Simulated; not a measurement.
# Ti: two normal modes frozen in, part 2 of 4

How does the energy of Ti (P6/mmm, No. 191; 3 atoms in the cell) change over two coordinates at once? A grid of runs gives the map.

DFT LDA, scalar-relativistic, plane waves, PAW. The steps go on from the part before.

### 3 The relaxation

input.yaml

```yaml
crystal:
  lattice:
    - [4.5673748306, 0.0, 0.0]
    - [-2.2836874153, 3.9554626319, 0.0]
    - [0.0, 0.0, 2.82624427]
  atoms:
    - { symbol: Ti, position: [0.0, 0.0, 0.0] }
    - { symbol: Ti, position: [0.33333333, 0.66666667, 0.5] }
    - { symbol: Ti, position: [0.66666667, 0.33333333, 0.5] }
basis:
  ecutwfc: 520.0
kpoints:
  mp_grid: { grid: [12, 12, 14] }
hamiltonian:
  xc: lda
  pseudopotentials: { kind: paw, paw: { folder: soft_1 } }
scf:
  occupations: { method: gaussian, width: 0.1 }
output:
  forces: true
  stress: true
  eigenvalues: true
  write_density: true
  write_potential: true
  elf: true
  volumetric_format: npy
relax:
  adjacent_minimum: "off"
  f_tol: 0.005
  max_steps: 80
  cell: { stress_tol: 0.05 }
```

The run is started by

```console
> dft run input.yaml --threads 2 --pin off --max-ram 4096MiB --backend cpu --events-out ev --progress --plain --runs-dir out
```

What it wrote:

```text
Warning: <dir> the record states the generating functional pbe (its physics header spells it `PBE`), which answers neither for hamiltonian.xc's functional nor for the lda family's — results may be inconsistent (PPs are generated against a specific XC)
Warning: RAYON_NUM_THREADS=2 ignored (pool sized by the plan → 2); use --threads N
Engine: dft, aarch64-unknown-linux-gnu
Pseudopotentials: kind: paw
Pseudopotential: Ti, paw, valence charge 12, recommended cutoff 420 eV (normal), <dir>
Functional definition: SPW92
  exchange = slater_x
  correlation = pw_c
Crystal: 3 atoms, lattice volume = 51.059 Å³
Basis set: ecut = 520 eV, 1385 PW (Γ)
Bands: 22, of which v1, the nominal top of the filled ones, is band 18 counted from 1 (17 counted from 0)
Symmetry: 24 space group operations
Space group: P6/mmm (ITA 191), of the structure as read, at distance tolerance 3.7e-5 Å
k-points: 152 of 2016
Non-local potential: Ti, projectors of the file, l = 0: 3, l = 1: 2, l = 2: 3, l = 3: 1
PAW form: soft (Blöchl's): semilocal exchange-correlation on the pseudo side does not see the compensation charge
PAW frozen core: Ti, regenerated for the run's functional, and the local potential with it (the file was generated under x = pbe(κ = 0.804, μ = 0.2195149727645171), c = pbe(β = 0.06672455060314922))
PAW one-centre angular grid: Ti, 590 points (default); XC on 64 Gauss nodes
Initial density: superposition of atomic densities (chi_scale 0.1, normalization cell)
Initial wavefunctions: pseudopotential atomic-orbital guess
Functional: x = slater, c = lda
SCF iter   1: F=—  HF=-7351.626821 eV  |F-HF|=—  |Δ(HF+E_count)|=         —  Δρ=6.39e-2  dr2=2.36e0  ethr=3.10e-3  ⟨swp⟩=3.1  Hψ=11690  notcnv=0
preconditioner: auto → none  [metal: Δε(μ)=0.017 eV  Ē_g=2.711 eV  σ=0.100 eV  W_gap=0.10  n_scr=8 (ndim 8)  ℏωp=18.0 eV  f_vac=0.000  D(μ)=1.76/eV (n_scr^D=8)  sad-step TF]
SCF iter   2: F=—  HF=-7351.084113 eV  |F-HF|=—  |Δ(HF+E_count)|=   5.43e-1  Δρ=3.19e-2  dr2=6.83e-1  ethr=3.10e-3  ⟨swp⟩=2.2  Hψ=6090  notcnv=0
SCF iter   3: F=—  HF=-7350.912739 eV  |F-HF|=—  |Δ(HF+E_count)|=   1.71e-1  Δρ=4.62e-3  dr2=1.89e-2  ethr=1.90e-3  ⟨swp⟩=2.1  Hψ=4823  notcnv=0
SCF iter   4: F=—  HF=-7350.912973 eV  |F-HF|=—  |Δ(HF+E_count)|=   2.34e-4  Δρ=1.04e-3  dr2=5.76e-4  ethr=5.26e-5  ⟨swp⟩=2.0  Hψ=4677  notcnv=0
SCF iter   5: F=—  HF=-7350.913050 eV  |F-HF|=—  |Δ(HF+E_count)|=   7.72e-5  Δρ=3.47e-4  dr2=8.09e-5  ethr=1.60e-6  ⟨swp⟩=2.0  Hψ=5473  notcnv=0
SCF iter   6: F=—  HF=-7350.913034 eV  |F-HF|=—  |Δ(HF+E_count)|=   1.61e-5  Δρ=1.17e-4  dr2=1.34e-5  ethr=2.25e-7  ⟨swp⟩=2.0  Hψ=4304  notcnv=0
SCF iter   7: F=—  HF=-7350.913034 eV  |F-HF|=—  |Δ(HF+E_count)|=   2.81e-8  Δρ=1.76e-5  dr2=1.18e-7  ethr=3.71e-8  ⟨swp⟩=1.6  Hψ=3527  notcnv=0
SCF iter   8: F=-7350.913034 eV  HF=-7350.913034 eV  |F-HF|=2.85e-8  |Δ(HF+E_count)|=   1.21e-8  Δρ=6.60e-6  dr2=3.14e-8  ethr=2.78e-10  ⟨swp⟩=6.7  Hψ=17605  notcnv=0
the search or the solves at the SCF's close seem to have found levels that the self-consistency loop had missed (the run counts 1). By its estimate they hold under 1e-12 electrons; where the run keeps them, the occupations were computed again with them
SCF 1 converged in 8 iterations: F = -7350.913034 eV  dr2 = 3.14e-8
relax step   1: F+E_penalty+E_count = -7350.91303415 eV  Δ(F+E_penalty+E_count) = +0.000e0 eV  max|allowed force component| = 2.961e-16 eV/Å  Δτ_max = 0.0000 Å  P = -8.057 GPa  Ω = 51.059 Å³  (8 SCF iters, dr2 threshold 1.00e-7 eV, accepted)
Crystal: 3 atoms, lattice volume = 44.635 Å³
Basis set: ecut = 520 eV, 1179 PW (Γ)
Initial density: handed on by an earlier stage of this run
Initial wavefunctions: those handed on with the density
iter 1 solved again at ethr=9.44e-5 eV; its pass at ethr=3.10e-3 eV (dr2=3.40e-2 eV) is discarded
SCF iter   1: F=—  HF=-7350.923692 eV  |F-HF|=—  |Δ(HF+E_count)|=         —  Δρ=7.34e-3  dr2=3.43e-2  ethr=9.44e-5  ⟨swp⟩=1.0  Hψ=19884  notcnv=0
preconditioner: auto → none  [metal: Δε(μ)=0.008 eV  Ē_g=2.729 eV  σ=0.100 eV  W_gap=0.05  n_scr=8 (ndim 8)  ℏωp=19.3 eV  f_vac=0.000  D(μ)=2.72/eV (n_scr^D=32)]
SCF iter   2: F=—  HF=-7350.922661 eV  |F-HF|=—  |Δ(HF+E_count)|=   1.03e-3  Δρ=2.86e-3  dr2=3.55e-3  ethr=9.44e-5  ⟨swp⟩=2.0  Hψ=4204  notcnv=0
SCF iter   3: F=—  HF=-7350.923986 eV  |F-HF|=—  |Δ(HF+E_count)|=   1.33e-3  Δρ=4.92e-4  dr2=6.48e-5  ethr=9.86e-6  ⟨swp⟩=2.0  Hψ=4068  notcnv=0
SCF iter   4: F=—  HF=-7350.924107 eV  |F-HF|=—  |Δ(HF+E_count)|=   1.22e-4  Δρ=1.25e-4  dr2=5.41e-6  ethr=1.80e-7  ⟨swp⟩=2.2  Hψ=5564  notcnv=0
iter 5 did not close the SCF: its close was put off for the readings that it lacked (scf_convergence_deferred on its scf_iter line)
SCF iter   5: F=-7350.924109 eV  HF=-7350.924109 eV  |F-HF|=1.19e-7  |Δ(HF+E_count)|=   2.03e-6  Δρ=1.43e-5  dr2=1.28e-7  ethr=1.50e-8  ⟨swp⟩=2.0  Hψ=4163  notcnv=0
SCF iter   6: F=-7350.924109 eV  HF=-7350.924109 eV  |F-HF|=2.55e-8  |Δ(HF+E_count)|=   2.71e-8  Δρ=5.70e-6  dr2=2.86e-8  ethr=3.55e-10  ⟨swp⟩=5.4  Hψ=18500  notcnv=0
SCF 2 converged in 6 iterations: F = -7350.924109 eV  dr2 = 2.86e-8
relax step   2: F+E_penalty+E_count = -7350.92410922 eV  Δ(F+E_penalty+E_count) = -1.108e-2 eV  max|allowed force component| = 2.961e-16 eV/Å  Δτ_max = 0.0000 Å  P = +9.088 GPa  Ω = 44.635 Å³  energy of the carried Pulay correction = +8.092e-4 eV  (6 SCF iters, dr2 threshold 3.00e-7 eV, accepted)
Crystal: 3 atoms, lattice volume = 47.819 Å³
Basis set: ecut = 520 eV, 1289 PW (Γ)
iter 1 solved again at ethr=2.17e-5 eV; its pass at ethr=3.10e-3 eV (dr2=7.80e-3 eV) is discarded
SCF iter   1: F=—  HF=-7351.006132 eV  |F-HF|=—  |Δ(HF+E_count)|=         —  Δρ=3.49e-3  dr2=7.93e-3  ethr=2.17e-5  ⟨swp⟩=1.0  Hψ=19931  notcnv=0
preconditioner: auto → none  [metal: Δε(μ)=0.009 eV  Ē_g=2.548 eV  σ=0.100 eV  W_gap=0.05  n_scr=8 (ndim 8)  ℏωp=18.6 eV  f_vac=0.000  D(μ)=3.00/eV (n_scr^D=32)]
SCF iter   2: F=—  HF=-7351.006160 eV  |F-HF|=—  |Δ(HF+E_count)|=   2.84e-5  Δρ=1.43e-3  dr2=8.58e-4  ethr=2.17e-5  ⟨swp⟩=2.0  Hψ=4133  notcnv=0
SCF iter   3: F=—  HF=-7351.006565 eV  |F-HF|=—  |Δ(HF+E_count)|=   4.05e-4  Δρ=2.48e-4  dr2=2.53e-5  ethr=2.38e-6  ⟨swp⟩=2.0  Hψ=4036  notcnv=0
SCF iter   4: F=—  HF=-7351.006589 eV  |F-HF|=—  |Δ(HF+E_count)|=   2.40e-5  Δρ=5.92e-5  dr2=1.31e-6  ethr=7.02e-8  ⟨swp⟩=2.3  Hψ=5756  notcnv=0
iter 5 did not close the SCF: its close was put off for the readings that it lacked (scf_convergence_deferred on its scf_iter line)
SCF iter   5: F=-7351.006590 eV  HF=-7351.006590 eV  |F-HF|=1.10e-8  |Δ(HF+E_count)|=   3.59e-7  Δρ=5.28e-6  dr2=1.17e-8  ethr=3.64e-9  ⟨swp⟩=2.0  Hψ=4181  notcnv=0
SCF iter   6: F=-7351.006590 eV  HF=-7351.006590 eV  |F-HF|=6.38e-10  |Δ(HF+E_count)|=   7.35e-9  Δρ=9.94e-7  dr2=7.39e-10  ethr=3.25e-11  ⟨swp⟩=4.3  Hψ=17191  notcnv=0
SCF 3 converged in 6 iterations: F = -7351.006590 eV  dr2 = 7.39e-10
relax step   3: F+E_penalty+E_count = -7351.00658971 eV  Δ(F+E_penalty+E_count) = -8.248e-2 eV  max|allowed force component| = 2.220e-16 eV/Å  Δτ_max = 0.0000 Å  P = -0.750 GPa  Ω = 47.819 Å³  energy of the carried Pulay correction = +3.965e-4 eV  (6 SCF iters, dr2 threshold 3.00e-7 eV, accepted)
Crystal: 3 atoms, lattice volume = 47.563 Å³
iter 1 solved again at ethr=5.59e-7 eV; its pass at ethr=3.10e-3 eV (dr2=2.01e-4 eV) is discarded
SCF iter   1: F=—  HF=-7351.007434 eV  |F-HF|=—  |Δ(HF+E_count)|=         —  Δρ=4.94e-4  dr2=2.12e-4  ethr=5.59e-7  ⟨swp⟩=2.0  Hψ=19313  notcnv=0
preconditioner: auto → none  [metal: Δε(μ)=0.002 eV  Ē_g=2.573 eV  σ=0.100 eV  W_gap=0.01  n_scr=8 (ndim 8)  ℏωp=18.7 eV  f_vac=0.000  D(μ)=2.86/eV (n_scr^D=32)]
SCF iter   2: F=—  HF=-7351.007420 eV  |F-HF|=—  |Δ(HF+E_count)|=   1.33e-5  Δρ=1.68e-4  dr2=1.71e-5  ethr=5.59e-7  ⟨swp⟩=2.0  Hψ=3815  notcnv=0
SCF iter   3: F=—  HF=-7351.007421 eV  |F-HF|=—  |Δ(HF+E_count)|=   8.92e-7  Δρ=3.49e-5  dr2=7.22e-7  ethr=4.76e-8  ⟨swp⟩=2.0  Hψ=3873  notcnv=0
iter 4 did not close the SCF: its close was put off for the readings that it lacked (scf_convergence_deferred on its scf_iter line)
SCF iter   4: F=-7351.007421 eV  HF=-7351.007421 eV  |F-HF|=9.70e-10  |Δ(HF+E_count)|=   1.15e-7  Δρ=1.02e-5  dr2=2.97e-8  ethr=2.00e-9  ⟨swp⟩=2.9  Hψ=6336  notcnv=0
iter 5 did not close the SCF: its close was put off for the readings that it lacked (scf_convergence_deferred on its scf_iter line)
SCF iter   5: F=-7351.007421 eV  HF=-7351.007421 eV  |F-HF|=6.55e-10  |Δ(HF+E_count)|=   8.69e-9  Δρ=1.20e-6  dr2=8.55e-10  ethr=8.24e-11  ⟨swp⟩=2.0  Hψ=4191  notcnv=0
SCF iter   6: F=-7351.007421 eV  HF=-7351.007421 eV  |F-HF|=1.00e-11  |Δ(HF+E_count)|=  1.62e-10  Δρ=1.55e-7  dr2=8.50e-12  ethr=2.37e-12  ⟨swp⟩=4.0  Hψ=14222  notcnv=0
the search or the solves at the SCF's close seem to have found levels that the self-consistency loop had missed (the run counts 1). By its estimate they hold under 1e-12 electrons; where the run keeps them, the occupations were computed again with them
SCF 4 converged in 6 iterations: F = -7351.007421 eV  dr2 = 8.50e-12
relax step   4: F+E_penalty+E_count = -7351.00742125 eV  Δ(F+E_penalty+E_count) = -8.315e-4 eV  max|allowed force component| = 1.110e-16 eV/Å  Δτ_max = 0.0000 Å  P = -0.079 GPa  Ω = 47.563 Å³  energy of the carried Pulay correction = +4.293e-4 eV  (6 SCF iters, dr2 threshold 3.00e-7 eV, accepted)
Crystal: 3 atoms, lattice volume = 47.534 Å³
iter 1 solved again at ethr=6.28e-8 eV; its pass at ethr=3.10e-3 eV (dr2=2.26e-5 eV) is discarded
SCF iter   1: F=—  HF=-7351.007465 eV  |F-HF|=—  |Δ(HF+E_count)|=         —  Δρ=1.66e-4  dr2=2.43e-5  ethr=6.28e-8  ⟨swp⟩=2.0  Hψ=19300  notcnv=0
preconditioner: auto → none  [metal: Δε(μ)=0.006 eV  Ē_g=2.574 eV  σ=0.100 eV  W_gap=0.03  n_scr=8 (ndim 8)  ℏωp=18.7 eV  f_vac=0.000  D(μ)=2.87/eV (n_scr^D=32)]
SCF iter   2: F=—  HF=-7351.007463 eV  |F-HF|=—  |Δ(HF+E_count)|=   2.22e-6  Δρ=4.77e-5  dr2=1.49e-6  ethr=6.28e-8  ⟨swp⟩=1.7  Hψ=3518  notcnv=0
SCF iter   3: F=—  HF=-7351.007463 eV  |F-HF|=—  |Δ(HF+E_count)|=   1.73e-7  Δρ=1.30e-5  dr2=1.22e-7  ethr=4.15e-9  ⟨swp⟩=1.7  Hψ=3528  notcnv=0
iter 4 did not close the SCF: its close was put off for the readings that it lacked (scf_convergence_deferred on its scf_iter line)
SCF iter   4: F=-7351.007463 eV  HF=-7351.007463 eV  |F-HF|=1.57e-9  |Δ(HF+E_count)|=   4.70e-9  Δρ=2.96e-6  dr2=3.12e-9  ethr=3.39e-10  ⟨swp⟩=1.9  Hψ=3828  notcnv=0
iter 5 did not close the SCF: its close was put off for the readings that it lacked (scf_convergence_deferred on its scf_iter line)
SCF iter   5: F=-7351.007463 eV  HF=-7351.007463 eV  |F-HF|=1.92e-10  |Δ(HF+E_count)|=  6.07e-10  Δρ=6.04e-7  dr2=2.37e-10  ethr=8.66e-12  ⟨swp⟩=2.4  Hψ=5723  notcnv=0
SCF iter   6: F=-7351.007463 eV  HF=-7351.007463 eV  |F-HF|=6.37e-12  |Δ(HF+E_count)|=  3.00e-11  Δρ=1.08e-7  dr2=1.01e-11  ethr=1.00e-12  ⟨swp⟩=3.9  Hψ=13821  notcnv=0
SCF 5 converged in 6 iterations: F = -7351.007463 eV  dr2 = 1.01e-11
relax step   5: F+E_penalty+E_count = -7351.00746259 eV  Δ(F+E_penalty+E_count) = -4.134e-5 eV  max|allowed force component| = 3.331e-16 eV/Å  Δτ_max = 0.0000 Å  P = -0.009 GPa  Ω = 47.534 Å³  energy of the carried Pulay correction = +4.332e-4 eV  (6 SCF iters, accepted)
Initial wavefunctions: pseudopotential atomic-orbital guess (no wavefunctions were taken with the density)
iter 1 solved again at ethr=2.88e-8 eV; its pass at ethr=3.10e-3 eV (dr2=1.04e-5 eV) is discarded
SCF iter   1: F=—  HF=-7351.007071 eV  |F-HF|=—  |Δ(HF+E_count)|=         —  Δρ=5.50e-5  dr2=1.32e-7  ethr=2.88e-8  ⟨swp⟩=3.0  Hψ=20510  notcnv=0
preconditioner: auto → none  [metal: Δε(μ)=0.005 eV  Ē_g=2.574 eV  σ=0.100 eV  W_gap=0.03  n_scr=8 (ndim 8)  ℏωp=18.7 eV  f_vac=0.000  D(μ)=2.88/eV (n_scr^D=32)]
SCF iter   2: F=—  HF=-7351.007071 eV  |F-HF|=—  |Δ(HF+E_count)|=   3.52e-7  Δρ=2.74e-5  dr2=3.23e-8  ethr=3.66e-10  ⟨swp⟩=1.5  Hψ=3703  notcnv=0
SCF iter   3: F=—  HF=-7351.007071 eV  |F-HF|=—  |Δ(HF+E_count)|=   4.26e-8  Δρ=7.08e-7  dr2=1.63e-10  ethr=8.97e-11  ⟨swp⟩=1.1  Hψ=3596  notcnv=0
iter 4 did not close the SCF: its close was put off for the readings that it lacked (scf_convergence_deferred on its scf_iter line)
SCF iter   4: F=-7351.007071 eV  HF=-7351.007071 eV  |F-HF|=1.82e-11  |Δ(HF+E_count)|=  8.00e-11  Δρ=2.17e-7  dr2=2.03e-11  ethr=1.00e-12  ⟨swp⟩=2.3  Hψ=4978  notcnv=0
iter 5 did not close the SCF: its close was put off for the readings that it lacked (scf_convergence_deferred on its scf_iter line)
SCF iter   5: F=-7351.007071 eV  HF=-7351.007071 eV  |F-HF|=1.82e-12  |Δ(HF+E_count)|=  5.46e-12  Δρ=6.83e-8  dr2=1.70e-12  ethr=1.00e-12  ⟨swp⟩=1.0  Hψ=3344  notcnv=0
iter 6 did not close the SCF: its close was put off for the readings that it lacked (scf_convergence_deferred on its scf_iter line)
SCF iter   6: F=-7351.007071 eV  HF=-7351.007071 eV  |F-HF|=1.82e-12  |Δ(HF+E_count)|=    0.00e0  Δρ=1.44e-8  dr2=1.12e-13  ethr=1.00e-12  ⟨swp⟩=1.0  Hψ=3344  notcnv=0
iter 7 did not close the SCF: its close was put off for the readings that it lacked (scf_convergence_deferred on its scf_iter line)
SCF iter   7: F=-7351.007071 eV  HF=-7351.007071 eV  |F-HF|=9.09e-13  |Δ(HF+E_count)|=  1.82e-12  Δρ=2.30e-9  dr2=2.02e-15  ethr=1.00e-12  ⟨swp⟩=1.0  Hψ=3344  notcnv=0
SCF iter   8: F=-7351.007071 eV  HF=-7351.007071 eV  |F-HF|=9.09e-13  |Δ(HF+E_count)|=    0.00e0  Δρ=3.46e-10  dr2=3.39e-17  ethr=1.00e-12  ⟨swp⟩=2.0  Hψ=9052  notcnv=0
SCF 6 converged in 8 iterations: F = -7351.007071 eV  dr2 = 3.39e-17
relax step   6: F+E_penalty+E_count = -7351.00707110 eV  Δ(F+E_penalty+E_count) = +3.915e-4 eV  max|allowed force component| = 3.207e-16 eV/Å  Δτ_max = 0.0000 Å  P = -0.012 GPa  Ω = 47.534 Å³  stress off target by 1.51e-2 GPa  SCF on the basis re-selected at this cell (its energy is not comparable with the rows above)  (8 SCF iters)
basis re-selected at this cell: Δ(F+E_penalty+E_count) = +3.915e-4 eV, ΔP = -0.003 GPa vs the last step (what re-selecting the basis moved, of the pressure what is left beyond the Pulay correction that the steps carried, after the strain that the cell walked since its last selection, with what the two solves' SCF thresholds leave and, on support functions, any second-order correction that the steps lacked; it is no measure of the basis error at this ecutwfc). This SCF's stress stands 1.51e-2 GPa from its target on what of the cell is left free (relax.cell.stress_tol is 5.00e-2 GPa) and its largest allowed force component is 3.21e-16 eV/Å (relax.f_tol is 5.00e-3 eV/Å): within both
SCF converged after 8 iterations
Free energy (F): -7351.007071 eV
Harris-Foulkes:  -7351.007071 eV  (|F-HF|=9.09e-13)
Internal energy: -7350.992689 eV  (E = F + TS)
E sigma→0 (E₀):  -7350.999880 eV
Entropy (-TS):   -0.014382 eV (-4.794 meV/atom)
Fermi energy:    14.340695 eV
--- Per-component energies (eV) ---
  E_band       = -423.787772
  E_kinetic    = 849.684129
  E_local      = -2490.097100  (includes V_loc(G=0)·N_el)
  E_nonlocal   = 195.976442
  E_hartree    = 992.681402
  E_xc         = -347.189202
  E_vxc        = -437.488511  (∫ρ·V_xc dr)
  E_paw        = -2983.089854  (= ΣΔE_a)
  E_vpaw       = -527.225455  (= ΣTr[D̂ρ^β])
  E_aug_tail   = -0.000081  (compensation charges beyond the density's cutoff)
  E_ewald      = -3569.936277
  E_core_change = 0.977852  (= ΣΔE_core)
  E_smearing   = -0.014382  (= −TS)
  E_closure    = 0.000000  (closes the sum)
  Σ components = -7351.007071   (vs F -7351.007071, Δ=0.00e0)
--- Forces (eV/Å), atoms counted from 1 ---
  atom   1  Ti     0.00000000    -0.00000000     0.00000000
  atom   2  Ti    -0.00000000     0.00000000     0.00000000
  atom   3  Ti     0.00000000    -0.00000000     0.00000000
  max |Σ_I F_I| component: 7.40e-17 eV/Å
--- Stress (GPa, compression-positive) ---
       -0.015113       0.000000      -0.000000
        0.000000      -0.015113      -0.000000
       -0.000000      -0.000000      -0.006936
  P = ⅓ Tr σ = -0.0124 GPa (-0.124 kbar)
--- Band table (eV; the first three rows and the last of 152) ---
  k-point 0: bands = ["-41.7928", "-41.5256", "-41.3046", "-18.4611", "-18.4611", "-18.4082", "-18.4082", "-18.0004", "-17.7575", "-17.6584", "-17.6230", "-17.6230", "8.1889", "12.1571", "13.6394", "13.6394", "13.7516", "13.7516", "14.3483", "15.0653", "15.7025", "15.7025"]
  k-point 1: bands = ["-41.7878", "-41.5232", "-41.3011", "-18.4545", "-18.4545", "-18.4042", "-18.4042", "-18.0269", "-17.7902", "-17.6852", "-17.6239", "-17.6239", "8.3127", "12.2596", "13.5416", "13.5416", "13.6822", "13.6822", "14.5143", "15.1729", "15.6538", "15.6538"]
  k-point 2: bands = ["-41.7737", "-41.5166", "-41.2912", "-18.4356", "-18.4356", "-18.3929", "-18.3929", "-18.1005", "-17.8816", "-17.7597", "-17.6268", "-17.6268", "8.6732", "12.5373", "13.2777", "13.2777", "13.4946", "13.4946", "14.9987", "15.4930", "15.5924", "15.5924"]
  k-point 151: bands = ["-41.6866", "-41.3580", "-41.3580", "-18.7028", "-18.4848", "-18.4848", "-18.2094", "-18.1362", "-18.1362", "-17.9912", "-17.9912", "-17.5487", "11.4522", "12.8480", "12.8480", "13.1789", "13.1789", "13.2744", "15.0034", "15.0034", "15.1462", "15.1462"]
--- Relaxed structure (5 steps of the walk, 5 accepted, 1 SCFs on fresh bases) ---
  F+E_penalty+E_count = -7351.00707110 eV   max|allowed force component| = 3.207e-16 eV/Å   (the final SCF, on the basis selected at the relaxed cell)
  cell:  # Å, volume = 47.5342 Å³
    - [4.451058177763813, 0.0, 0.0]
    - [-2.2255290888819066, 3.8547294556659337, 0.0]
    - [0.0, 0.0, 2.7704392760427585]
  atoms:
    - { symbol: Ti, position: [-2.990089351102074e-35, -8.791319333047314e-35, 0.0] }
    - { symbol: Ti, position: [0.33333333333333337, 0.6666666666666667, 0.5] }
    - { symbol: Ti, position: [0.6666666666666667, 0.33333333333333337, 0.5] }
```

Run time: 81 s. Hardware: 2 threads of Arm Neoverse N1, shared host; peak memory 0.47 GiB.

The steps of the relaxation:

```csv
step,energy from step 1 (eV/cell),largest force component (eV/Å),pressure (GPa),volume (Å³)
1,0.0000,0.0000,-8.06,51.06
2,-0.0111,0.0000,9.09,44.63
3,-0.0936,0.0000,-0.75,47.82
4,-0.0944,0.0000,-0.08,47.56
5,-0.0944,0.0000,-0.01,47.53
6,-0.0940,0.0000,-0.01,47.53
```

Step 1 is the start. Step 6 repeats the geometry before it on a plane-wave basis chosen anew for that cell, so its energy need not be comparable with the rows above.

|  | before | after | change |
| --- | --- | --- | --- |
| a (Å) | 4.567 | 4.451 | -2.5 % |
| b (Å) | 4.567 | 4.451 | -2.5 % |
| c (Å) | 2.826 | 2.770 | -2.0 % |
| volume (Å³/atom) | 17.02 | 15.84 | -6.9 % |
| shortest distance (Å) | 2.637 | 2.570 | -2.5 % |
| space group (0.01 Å) | P6/mmm | P6/mmm | same |

Forces and stress were held to the start's 24 operations: a distortion of lower symmetry was not tested.

Density in a lattice plane of the grid's cell (edges 4.45 and 4.45 Å, at 0.500 of the third edge), which holds Ti.

Ten even steps from '0' (0.21 e/Å³) to '9' (11.78 e/Å³):
```
000000000000000000000000
000000000000000000000000
000000000111000000000000
000000013333100000000000
000000246764200000000000
000002579974100000000000
000014799853100000000000
000024787531000000000000
000013454210000000000000
000011211000000011211000
000000000000001245431000
000000000000013578742000
000000000000135899741000
000000000000147997520000
000000000000246764200000
000000000000133331000000
000000000000011100000000
000000000000000000000000
000000000000000000000000
000000000000000000000000
```
Columns run along the first of these edges and rows up along the second, over one cell in 24 and 20 even steps from the bottom left corner. Atoms in the plane (fractional): Ti at (0.33, 0.67), Ti at (0.67, 0.33).

ELF in the same plane.

Ten even steps from ' ' (0.10) to '@' (0.73):
```
..::==**##%%##++::..        ..--++##%%##++--::..
--==**####**--::....::::......::==**####++==::::
++**####++::..::==**##**++--....==**####**++====
##%%##==::::==##%%@@@@@@##==::..==**%%%%##****##
%%##==::::++%%@@@@@@@@@@%%==::::==##%%%%######%%
##++::..==%%@@@@%%%%@@@@##--..::++####********##
==::  --##@@@@%%##%%@@%%++::..--====----::----==
..    ==%%@@@@@@@@@@@@**::  ....................
    ..==%%@@@@@@@@%%++::      ..::--====--..    
      --**##%%##**==..      ..==**##%%##**--    
      ..--====--::..      ::++%%@@@@@@@@%%==..  
......................  ::**@@@@@@@@@@@@%%==    
====----::----====--..::++%%@@%%##%%@@@@##--  ::
####********####++::..--##@@@@%%%%@@@@%%==..::++
%%%%######%%%%##==::::==%%@@@@@@@@@@%%++::::==##
####****##%%%%**==..::==##@@@@@@%%##==::::==##%%
++====++**####**==....--++**##**==::..::++####**
--::::==++####**==::......::::....::--**####**==
....::--++##%%##++--..        ..::++##%%##**==::
  ..::==**%%%%##++--..      ..--++##%%%%**==::..
```
Columns run along the first of these edges and rows up along the second, over one cell in 24 and 20 even steps from the bottom left corner. Atoms in the plane (fractional): Ti at (0.33, 0.67), Ti at (0.67, 0.33).

Both are smooth fields of the valence electrons: close to the nuclei they are not physical.

Outside the cores ELF peaks at 0.76 between the atoms, 1.9 Å from Ti.

[end of part 2 of 4]
